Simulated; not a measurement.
# ScSiS4: a trial structure relaxed, part 2 of 2

The task: take a trial cell of ScSiS4 to zero force and stress.

DFT PBE, scalar-relativistic, plane waves, PAW. The steps go on from the part before.

### Step 5. Full relaxation

The end of the coarse run is made exact in the group found at a tolerance of 0.06 Å and reduced to its primitive cell.

input.yaml reads:

```yaml
crystal:
  lattice:
    - [0.0, 3.7522066799, 3.7522066799]
    - [3.7522066799, 0.0, 3.7522066799]
    - [3.7522066799, 3.7522066799, 0.0]
  atoms:
    - { symbol: Sc, position: [0.75, 0.75, 0.75] }
    - { symbol: Si, position: [0.0, 0.0, 0.0] }
    - { symbol: S, position: [0.3756364893, 0.3756364893, 0.8730905321] }
    - { symbol: S, position: [0.8730905321, 0.3756364893, 0.3756364893] }
    - { symbol: S, position: [0.3756364893, 0.3756364893, 0.3756364893] }
    - { symbol: S, position: [0.3756364893, 0.8730905321, 0.3756364893] }
basis:
  ecutwfc: 420
kpoints:
  mp_grid: { grid: [10, 10, 10] }
hamiltonian:
  xc: pbe
scf:
  occupations: { method: gaussian, width: 0.1 }
output:
  forces: true
  stress: true
  eigenvalues: true
  write_density: true
  write_potential: true
  elf: true
  volumetric_format: npy
relax:
  adjacent_minimum: "off"
  f_tol: 0.01
  max_steps: 80
  cell: { stress_tol: 0.05 }
```

Started as:

```sh
$ dft run input.yaml --threads 1 --pin off --max-ram 2560MiB --backend cpu --events-out ev --progress --plain --runs-dir out
```

The log of the run:

```text
Warning: RAYON_NUM_THREADS=1 ignored (pool sized by the plan → 1); use --threads N
Engine: dft, aarch64-unknown-linux-gnu
Pseudopotentials: kind: paw
Pseudopotential: Sc, paw, valence charge 11, recommended cutoff 420 eV (normal), Sc.paw
Pseudopotential: Si, paw, valence charge 4, recommended cutoff 420 eV (normal), Si.paw
Pseudopotential: S, paw, valence charge 6, recommended cutoff 420 eV (normal), S.paw
Functional definition: PBE
  parameter kappa = 0.804
  parameter beta = 0.06672455060314922
  exchange = pbe_x(kappa = kappa, mu = beta*pi^2/3)
  correlation = pbe_c(beta = beta)
Crystal: 6 atoms, lattice volume = 105.655 Å³
Basis set: ecut = 420 eV, 2085 PW (Γ), exchange–correlation on 72×72×72 points (8 copies of the dense FFT grid, shifted against one another)
Bands: 26, of which v1, the nominal top of the filled ones, is band 20 counted from 1 (19 counted from 0)
Symmetry: 24 space group operations
Space group: F-43m (ITA 216), of the structure as read, at distance tolerance 4.7e-5 Å
k-points: 47 of 1000 (time reversal used)
Non-local potential: Sc, projectors of the file, l = 0: 3, l = 1: 2, l = 2: 3, l = 3: 1
Non-local potential: Si, projectors of the file, l = 0: 2, l = 1: 2, l = 2: 2
Non-local potential: S, projectors of the file, l = 0: 2, l = 1: 2, l = 2: 2
PAW form: soft (Blöchl's): semilocal exchange-correlation on the pseudo side does not see the compensation charge
PAW one-centre angular grid: Sc, 590 points (default); XC on 64 Gauss nodes
PAW one-centre angular grid: Si, 110 points (default); XC on 64 Gauss nodes
PAW one-centre angular grid: S, 110 points (default); XC on 64 Gauss nodes
Initial density: superposition of atomic densities (neutral atoms: chi_scale 0, normalization atom), corrected by the library's trained network
Initial wavefunctions: pseudopotential atomic-orbital guess
Functional: x = pbe(κ = 0.804, μ = 0.2195149727645171), c = pbe(β = 0.06672455060314922)
SCF iter   1: F=—  HF=-6376.773770 eV  |F-HF|=—  |Δ(HF+E_count)|=         —  Δρ=2.85e-3  dr2=1.04e-2  ethr=1.77e-3  ⟨swp⟩=5.6  Hψ=5256  notcnv=0
preconditioner: auto → Kerker (q_TF=auto, 2.311 Å⁻¹)  [metal: Δε(μ)=0.031 eV  Ē_g=7.543 eV  σ=0.100 eV  W_gap=0.17  n_scr=14 (ndim 8)  ℏωp=20.1 eV  f_vac=0.000  D(μ)=5.85/eV (n_scr^D=58)]
SCF iter   2: F=—  HF=-6376.771334 eV  |F-HF|=—  |Δ(HF+E_count)|=   2.44e-3  Δρ=1.63e-3  dr2=3.78e-3  ethr=2.67e-5  ⟨swp⟩=1.3  Hψ=1652  notcnv=0
SCF iter   3: F=—  HF=-6376.771007 eV  |F-HF|=—  |Δ(HF+E_count)|=   3.27e-4  Δρ=3.26e-4  dr2=5.73e-5  ethr=9.70e-6  ⟨swp⟩=2.0  Hψ=1883  notcnv=0
SCF iter   4: F=—  HF=-6376.771114 eV  |F-HF|=—  |Δ(HF+E_count)|=   1.07e-4  Δρ=7.09e-5  dr2=8.81e-6  ethr=1.47e-7  ⟨swp⟩=2.4  Hψ=1892  notcnv=0
SCF iter   5: F=—  HF=-6376.771113 eV  |F-HF|=—  |Δ(HF+E_count)|=   1.53e-6  Δρ=1.63e-5  dr2=3.99e-7  ethr=2.26e-8  ⟨swp⟩=2.2  Hψ=2084  notcnv=0
SCF iter   6: F=-6376.771113 eV  HF=-6376.771113 eV  |F-HF|=4.49e-9  |Δ(HF+E_count)|=  9.61e-10  Δρ=3.99e-6  dr2=1.56e-8  ethr=2.56e-10  ⟨swp⟩=10.4  Hψ=7777  notcnv=0
SCF 1 converged in 6 iterations: F = -6376.771113 eV  dr2 = 1.56e-8
relax step   1: F+E_penalty+E_count = -6376.77111275 eV  Δ(F+E_penalty+E_count) = +0.000e0 eV  max|allowed force component| = 1.585e-2 eV/Å  Δτ_max = 0.0000 Å  P = -1.131 GPa  Ω = 105.655 Å³  (6 SCF iters, dr2 threshold 1.00e-7 eV, accepted)
Crystal: 6 atoms, lattice volume = 104.042 Å³
Initial density: handed on by an earlier stage of this run
Initial wavefunctions: those handed on with the density
iter 1 solved again at ethr=5.47e-5 eV; its pass at ethr=3.10e-3 eV (dr2=2.13e-2 eV) is discarded
SCF iter   1: F=—  HF=-6376.780258 eV  |F-HF|=—  |Δ(HF+E_count)|=         —  Δρ=2.55e-3  dr2=2.12e-2  ethr=5.47e-5  ⟨swp⟩=1.0  Hψ=5520  notcnv=0
preconditioner: auto → Kerker (q_TF=auto, 2.317 Å⁻¹)  [metal: Δε(μ)=0.015 eV  Ē_g=7.592 eV  σ=0.100 eV  W_gap=0.08  n_scr=14 (ndim 8)  ℏωp=20.3 eV  f_vac=0.000  D(μ)=5.47/eV (n_scr^D=58)]
SCF iter   2: F=—  HF=-6376.778357 eV  |F-HF|=—  |Δ(HF+E_count)|=   1.90e-3  Δρ=1.25e-3  dr2=5.80e-3  ethr=5.43e-5  ⟨swp⟩=1.0  Hψ=1222  notcnv=0
SCF iter   3: F=—  HF=-6376.777596 eV  |F-HF|=—  |Δ(HF+E_count)|=   7.61e-4  Δρ=1.57e-4  dr2=5.10e-5  ethr=1.49e-5  ⟨swp⟩=1.7  Hψ=1268  notcnv=0
SCF iter   4: F=—  HF=-6376.777673 eV  |F-HF|=—  |Δ(HF+E_count)|=   7.70e-5  Δρ=3.59e-5  dr2=9.29e-7  ethr=1.31e-7  ⟨swp⟩=2.5  Hψ=1847  notcnv=0
iter 5 did not close the SCF: its close was put off for the readings that it lacked (scf_convergence_deferred on its scf_iter line)
SCF iter   5: F=-6376.777673 eV  HF=-6376.777673 eV  |F-HF|=2.13e-10  |Δ(HF+E_count)|=   1.41e-7  Δρ=6.70e-6  dr2=4.36e-8  ethr=2.38e-9  ⟨swp⟩=2.7  Hψ=2112  notcnv=0
SCF iter   6: F=-6376.777673 eV  HF=-6376.777673 eV  |F-HF|=2.52e-10  |Δ(HF+E_count)|=   1.41e-8  Δρ=1.09e-6  dr2=1.54e-9  ethr=1.12e-10  ⟨swp⟩=5.4  Hψ=6683  notcnv=0
the search or the solves at the SCF's close seem to have found levels that the self-consistency loop had missed (the run counts 1). By its estimate they hold under 1e-12 electrons; where the run keeps them, the occupations were computed again with them
SCF 2 converged in 6 iterations: F = -6376.777673 eV  dr2 = 1.54e-9
relax step   2: F+E_penalty+E_count = -6376.77767343 eV  Δ(F+E_penalty+E_count) = -6.561e-3 eV  max|allowed force component| = 8.467e-3 eV/Å  Δτ_max = 0.0007 Å  P = -0.123 GPa  Ω = 104.042 Å³  energy of the carried Pulay correction = +1.262e-4 eV  (6 SCF iters, dr2 threshold 6.00e-7 eV, accepted)
Crystal: 6 atoms, lattice volume = 103.848 Å³
iter 1 solved again at ethr=8.48e-7 eV; its pass at ethr=3.10e-3 eV (dr2=3.31e-4 eV) is discarded
SCF iter   1: F=—  HF=-6376.777755 eV  |F-HF|=—  |Δ(HF+E_count)|=         —  Δρ=3.16e-4  dr2=3.25e-4  ethr=8.48e-7  ⟨swp⟩=1.0  Hψ=5264  notcnv=0
preconditioner: auto → Kerker (q_TF=auto, 2.317 Å⁻¹)  [metal: Δε(μ)=0.012 eV  Ē_g=7.631 eV  σ=0.100 eV  W_gap=0.07  n_scr=14 (ndim 8)  ℏωp=20.3 eV  f_vac=0.000  D(μ)=5.63/eV (n_scr^D=58)]
SCF iter   2: F=—  HF=-6376.777728 eV  |F-HF|=—  |Δ(HF+E_count)|=   2.67e-5  Δρ=1.56e-4  dr2=8.94e-5  ethr=8.34e-7  ⟨swp⟩=1.0  Hψ=1222  notcnv=0
SCF iter   3: F=—  HF=-6376.777800 eV  |F-HF|=—  |Δ(HF+E_count)|=   7.15e-5  Δρ=1.99e-5  dr2=8.05e-7  ethr=2.29e-7  ⟨swp⟩=1.7  Hψ=1265  notcnv=0
SCF iter   4: F=—  HF=-6376.777788 eV  |F-HF|=—  |Δ(HF+E_count)|=   1.13e-5  Δρ=4.30e-6  dr2=1.33e-8  ethr=2.06e-9  ⟨swp⟩=2.4  Hψ=1818  notcnv=0
iter 5 did not close the SCF: its close was put off for the readings that it lacked (scf_convergence_deferred on its scf_iter line)
SCF iter   5: F=-6376.777788 eV  HF=-6376.777788 eV  |F-HF|=1.77e-10  |Δ(HF+E_count)|=   2.64e-9  Δρ=8.29e-7  dr2=8.04e-10  ethr=3.42e-11  ⟨swp⟩=2.7  Hψ=2093  notcnv=0
SCF iter   6: F=-6376.777788 eV  HF=-6376.777788 eV  |F-HF|=2.73e-12  |Δ(HF+E_count)|=  1.68e-10  Δρ=1.30e-7  dr2=1.68e-11  ethr=2.06e-12  ⟨swp⟩=3.8  Hψ=5479  notcnv=0
SCF 3 converged in 6 iterations: F = -6376.777788 eV  dr2 = 1.68e-11
relax step   3: F+E_penalty+E_count = -6376.77778835 eV  Δ(F+E_penalty+E_count) = -1.149e-4 eV  max|allowed force component| = 1.802e-3 eV/Å  Δτ_max = 0.0008 Å  P = +0.004 GPa  Ω = 103.848 Å³  energy of the carried Pulay correction = +1.415e-4 eV  (6 SCF iters, accepted)
Initial wavefunctions: pseudopotential atomic-orbital guess (no wavefunctions were taken with the density)
iter 1 solved again at ethr=1.21e-7 eV; its pass at ethr=3.10e-3 eV (dr2=4.70e-5 eV) is discarded
SCF iter   1: F=—  HF=-6376.777578 eV  |F-HF|=—  |Δ(HF+E_count)|=         —  Δρ=1.27e-5  dr2=2.24e-8  ethr=1.21e-7  ⟨swp⟩=3.0  Hψ=8552  notcnv=0
preconditioner: auto → Kerker (q_TF=auto, 2.317 Å⁻¹)  [metal: Δε(μ)=0.012 eV  Ē_g=7.634 eV  σ=0.100 eV  W_gap=0.07  n_scr=14 (ndim 8)  ℏωp=20.3 eV  f_vac=0.000  D(μ)=5.66/eV (n_scr^D=58)]
SCF iter   2: F=—  HF=-6376.777650 eV  |F-HF|=—  |Δ(HF+E_count)|=   7.22e-5  Δρ=6.53e-6  dr2=5.47e-9  ethr=5.73e-11  ⟨swp⟩=2.0  Hψ=2118  notcnv=0
SCF iter   3: F=—  HF=-6376.777650 eV  |F-HF|=—  |Δ(HF+E_count)|=   1.36e-8  Δρ=8.84e-7  dr2=2.07e-10  ethr=1.40e-11  ⟨swp⟩=2.4  Hψ=2016  notcnv=0
iter 4 did not close the SCF: its close was put off for the readings that it lacked (scf_convergence_deferred on its scf_iter line)
SCF iter   4: F=-6376.777650 eV  HF=-6376.777650 eV  |F-HF|=5.46e-12  |Δ(HF+E_count)|=  1.96e-10  Δρ=1.27e-7  dr2=1.52e-11  ethr=1.00e-12  ⟨swp⟩=1.0  Hψ=1222  notcnv=0
iter 5 did not close the SCF: its close was put off for the readings that it lacked (scf_convergence_deferred on its scf_iter line)
SCF iter   5: F=-6376.777650 eV  HF=-6376.777650 eV  |F-HF|=0.00e0  |Δ(HF+E_count)|=    0.00e0  Δρ=2.82e-8  dr2=7.43e-13  ethr=1.00e-12  ⟨swp⟩=1.0  Hψ=1222  notcnv=0
iter 6 did not close the SCF: its close was put off for the readings that it lacked (scf_convergence_deferred on its scf_iter line)
SCF iter   6: F=-6376.777650 eV  HF=-6376.777650 eV  |F-HF|=2.73e-12  |Δ(HF+E_count)|=  9.09e-13  Δρ=2.75e-9  dr2=8.66e-15  ethr=1.00e-12  ⟨swp⟩=1.0  Hψ=1222  notcnv=0
iter 7 did not close the SCF: its close was put off for the readings that it lacked (scf_convergence_deferred on its scf_iter line)
SCF iter   7: F=-6376.777650 eV  HF=-6376.777650 eV  |F-HF|=1.82e-12  |Δ(HF+E_count)|=  2.73e-12  Δρ=1.07e-9  dr2=2.00e-15  ethr=1.00e-12  ⟨swp⟩=1.0  Hψ=1222  notcnv=0
SCF iter   8: F=-6376.777650 eV  HF=-6376.777650 eV  |F-HF|=0.00e0  |Δ(HF+E_count)|=  1.82e-12  Δρ=2.33e-10  dr2=1.00e-16  ethr=1.00e-12  ⟨swp⟩=2.0  Hψ=3109  notcnv=0
SCF 4 converged in 8 iterations: F = -6376.777650 eV  dr2 = 1.00e-16
relax step   4: F+E_penalty+E_count = -6376.77765041 eV  Δ(F+E_penalty+E_count) = +1.379e-4 eV  max|allowed force component| = 1.797e-3 eV/Å  Δτ_max = 0.0000 Å  P = +0.003 GPa  Ω = 103.848 Å³  stress off target by 3.44e-3 GPa  SCF on the basis re-selected at this cell (its energy is not comparable with the rows above)  (8 SCF iters)
basis re-selected at this cell: Δ(F+E_penalty+E_count) = +1.379e-4 eV, ΔP = -0.001 GPa vs the last step (what re-selecting the basis moved, of the pressure what is left beyond the Pulay correction that the steps carried, after the strain that the cell walked since its last selection, with what the two solves' SCF thresholds leave and, on support functions, any second-order correction that the steps lacked; it is no measure of the basis error at this ecutwfc). This SCF's stress stands 3.44e-3 GPa from its target on what of the cell is left free (relax.cell.stress_tol is 5.00e-2 GPa) and its largest allowed force component is 1.80e-3 eV/Å (relax.f_tol is 1.00e-2 eV/Å): within both
SCF converged after 8 iterations
Free energy (F): -6376.777650 eV
Harris-Foulkes:  -6376.777650 eV  (|F-HF|=0.00e0)
Internal energy: -6376.749351 eV  (E = F + TS)
E sigma→0 (E₀):  -6376.763501 eV
Entropy (-TS):   -0.028299 eV (-4.717 meV/atom)
Fermi energy:    9.817954 eV
--- Per-component energies (eV) ---
  E_band       = -93.326319
  E_kinetic    = 718.941386
  E_local      = -1173.266284  (includes V_loc(G=0)·N_el)
  E_nonlocal   = 226.257570
  E_hartree    = 397.124382
  E_xc         = -545.667266
  E_vxc        = -522.817249  (∫ρ·V_xc dr)
  E_paw        = -3867.312611  (= ΣΔE_a)
  E_vpaw       = -136.690531  (= ΣTr[D̂ρ^β])
  E_aug_tail   = 0.000026  (compensation charges beyond the density's cutoff)
  E_ewald      = -2132.826554
  E_smearing   = -0.028299  (= −TS)
  E_closure    = 0.000000  (closes the sum)
  Σ components = -6376.777650   (vs F -6376.777650, Δ=0.00e0)
--- Forces (eV/Å), atoms counted from 1 ---
  atom   1  Sc     0.00000000     0.00000000     0.00000000
  atom   2  Si    -0.00000000     0.00000000    -0.00000000
  atom   3  S     -0.00179716    -0.00179716     0.00179716
  atom   4  S      0.00179716    -0.00179716    -0.00179716
  atom   5  S      0.00179716     0.00179716     0.00179716
  atom   6  S     -0.00179716     0.00179716    -0.00179716
  max |Σ_I F_I| component: 4.51e-17 eV/Å
--- Stress (GPa, compression-positive) ---
        0.003439       0.000000       0.000000
        0.000000       0.003439       0.000000
        0.000000      -0.000000       0.003439
  P = ⅓ Tr σ = 0.0034 GPa (0.034 kbar)
--- Band table (eV; the first three rows and the last of 47) ---
  k-point 0: bands = ["-40.7609", "-19.3547", "-19.3547", "-19.3547", "-7.0264", "-2.3394", "-2.3394", "-2.3394", "0.8406", "3.1767", "3.1767", "3.1767", "3.3228", "4.7442", "4.7442", "9.0289", "9.0289", "9.0289", "10.7024", "10.7024", "10.7024", "11.7497", "11.7497", "11.7497", "11.9555", "11.9555"]
  k-point 1: bands = ["-40.7609", "-19.3551", "-19.3547", "-19.3547", "-6.9725", "-2.5877", "-2.3564", "-2.3564", "1.0872", "2.7032", "3.2477", "3.2477", "3.9549", "4.7568", "4.7568", "8.8443", "9.1042", "9.1042", "10.3788", "10.3788", "10.7092", "11.5977", "11.7314", "11.7314", "11.8743", "11.9712"]
  k-point 2: bands = ["-40.7609", "-19.3560", "-19.3549", "-19.3549", "-6.8162", "-3.1447", "-2.3997", "-2.3997", "1.4975", "2.5146", "3.4205", "3.4205", "4.7046", "4.8401", "4.8401", "8.5739", "9.0558", "9.0558", "9.9535", "9.9535", "10.6180", "10.7270", "11.5177", "11.5177", "11.9003", "11.9805"]
  k-point 46: bands = ["-40.7608", "-19.3575", "-19.3566", "-19.3560", "-5.4373", "-5.2728", "-2.7793", "-2.7535", "1.8047", "3.5998", "3.7847", "4.3889", "6.2079", "6.2219", "6.4613", "6.6973", "7.4264", "8.7001", "8.9384", "9.3277", "10.1544", "10.3642", "10.7229", "11.3418", "11.6246", "11.8386"]
--- Relaxed structure (3 steps of the walk, 3 accepted, 1 SCFs on fresh bases) ---
  F+E_penalty+E_count = -6376.77765041 eV   max|allowed force component| = 1.797e-3 eV/Å   (the final SCF, on the basis selected at the relaxed cell)
  cell:  # Å, volume = 103.8479 Å³
    - [-1.9871950928292798e-33, 3.7306909084158404, 3.7306909084158404]
    - [3.7306909084158404, -1.7833802115134567e-33, 3.7306909084158404]
    - [3.7306909084158404, 3.7306909084158404, -4.6877422702639425e-33]
  atoms:
    - { symbol: Sc, position: [0.75, 0.75, 0.75] }
    - { symbol: Si, position: [-2.407921224713243e-21, -1.3001907915575158e-33, 2.40792122471338e-21] }
    - { symbol: S, position: [0.375748769889924, 0.375748769889924, 0.872753690330228] }
    - { symbol: S, position: [0.872753690330228, 0.375748769889924, 0.375748769889924] }
    - { symbol: S, position: [0.375748769889924, 0.375748769889924, 0.375748769889924] }
    - { symbol: S, position: [0.375748769889924, 0.872753690330228, 0.375748769889924] }
```

It took 57 s on 1 thread of Arm Neoverse V1, shared host; peak memory 0.41 GiB.

Relaxation path:

```
step  E - E(step 1) (eV/cell)  largest force component (eV/Å)  pressure (GPa)  volume (Å³)
   1                   0.0000                          0.0158           -1.13       105.66
   2                  -0.0066                          0.0085           -0.12       104.04
   3                  -0.0067                          0.0018            0.00       103.85
   4                  -0.0065                          0.0018            0.00       103.85
```

Step 1 is the start. Step 4 repeats the geometry before it on a plane-wave basis chosen anew for that cell, so its energy need not be comparable with the rows above.

Lengths and angles in the start's conventional setting:

|  | before | after | change |
| --- | --- | --- | --- |
| a (Å) | 7.504 | 7.461 | -0.6 % |
| b (Å) | 7.504 | 7.461 | -0.6 % |
| c (Å) | 7.504 | 7.461 | -0.6 % |
| volume (Å³/atom) | 17.61 | 17.31 | -1.7 % |
| shortest distance (Å) | 2.640 | 2.622 | -0.7 % |
| space group (0.01 Å) | F-43m | F-43m | same |

The run keeps the 24 symmetry operations of the start, so it could not have lowered the symmetry.

Axes a, b and c in the maps are those of this run's conventional cell (a, b, c = 7.461, 7.461, 7.461 Å).

Density in a lattice plane of the grid's cell (edges 7.46 and 7.46 Å, at 0.124 of the third edge), which holds S.

Ten even steps from '0' (0.10 e/Å³) to '9' (1.11 e/Å³):
```
111000269996311110000011
100001497379410000000001
000001487389410000000000
000111368996200001210000
124442224442100002320000
269986311100000001210000
498378410000000000000001
497379410000110000000001
369996200011111000001111
224542100011211000124542
311110000011111000269996
410000000001100001497379
410000000000000001487389
200001210000000111368996
100002320000124442224442
000001210000269986311100
000000000001498378410000
110000000001497379410000
111000001111369996200011
211000124542224542100011
```
Columns run along the first of these edges and rows up along the second, over one cell in 24 and 20 even steps from the bottom left corner. Atoms in the plane (fractional): S at (0.12, 0.62), S at (0.62, 0.12), S at (0.38, 0.88), S at (0.88, 0.38).

ELF in the same plane.

Values, 12 rows by 12 columns:
```
0.68 0.35 0.14 0.74 0.59 0.51 0.71 0.18 0.18 0.12 0.33 0.72
0.24 0.14 0.13 0.66 0.53 0.59 0.81 0.18 0.06 0.10 0.12 0.33
0.44 0.74 0.66 0.35 0.66 0.74 0.44 0.12 0.10 0.30 0.10 0.12
0.81 0.59 0.54 0.66 0.13 0.14 0.24 0.34 0.12 0.10 0.06 0.18
0.71 0.51 0.59 0.74 0.14 0.35 0.68 0.72 0.34 0.12 0.18 0.18
0.32 0.71 0.81 0.44 0.24 0.68 0.77 0.68 0.24 0.44 0.81 0.71
0.71 0.18 0.18 0.12 0.33 0.72 0.68 0.35 0.14 0.74 0.59 0.51
0.81 0.18 0.06 0.10 0.12 0.33 0.24 0.14 0.13 0.66 0.53 0.59
0.44 0.12 0.10 0.30 0.10 0.12 0.44 0.74 0.66 0.35 0.66 0.74
0.24 0.34 0.12 0.10 0.06 0.18 0.81 0.59 0.54 0.66 0.13 0.14
0.68 0.72 0.34 0.12 0.18 0.18 0.71 0.51 0.59 0.74 0.14 0.35
0.77 0.68 0.24 0.44 0.81 0.71 0.32 0.71 0.81 0.44 0.24 0.68
```
Columns run along the first of these edges and rows up along the second, over one cell in 12 and 12 even steps from the bottom left corner. Atoms in the plane (fractional): S at (0.12, 0.62), S at (0.62, 0.12), S at (0.38, 0.88), S at (0.88, 0.38).

Both are smooth fields of the valence electrons: close to the nuclei they are not physical.

Maxima of ELF outside the ion cores: 0.88 in the shell around S, 0.8 Å from S; 0.86 in the shell around Si, 0.9 Å from Si.

### Step 6. Outcome

This closing draws on all 2 parts. Changes of volume or cell count from the first structure of part 1.

| quantity | value |
| --- | --- |
| symmetry at the end (tolerance 0.05 Å) | space group F-43m (No. 216) |
| conventional cell | a = 7.461 Å, b = 7.461 Å, c = 7.461 Å, α = 90.00°, β = 90.00°, γ = 90.00° |
| volume | 17.31 Å³/atom |
| energy over the elements | +0.52 eV/atom |
| gap on the mesh | none (metal) |

**Reading.** The space group F-43m (No. 216) is kept, and the volume per atom shrinks by 10.5 % from the first guess. With a positive formation energy it can't be a ground state. No finished test with a distortion of lower symmetry is shown, so the end may be a saddle point. A spin-polarised run here lost its starting moments, which speaks against magnetism, though one start doesn't rule it out. Other magnetic orders were not searched.
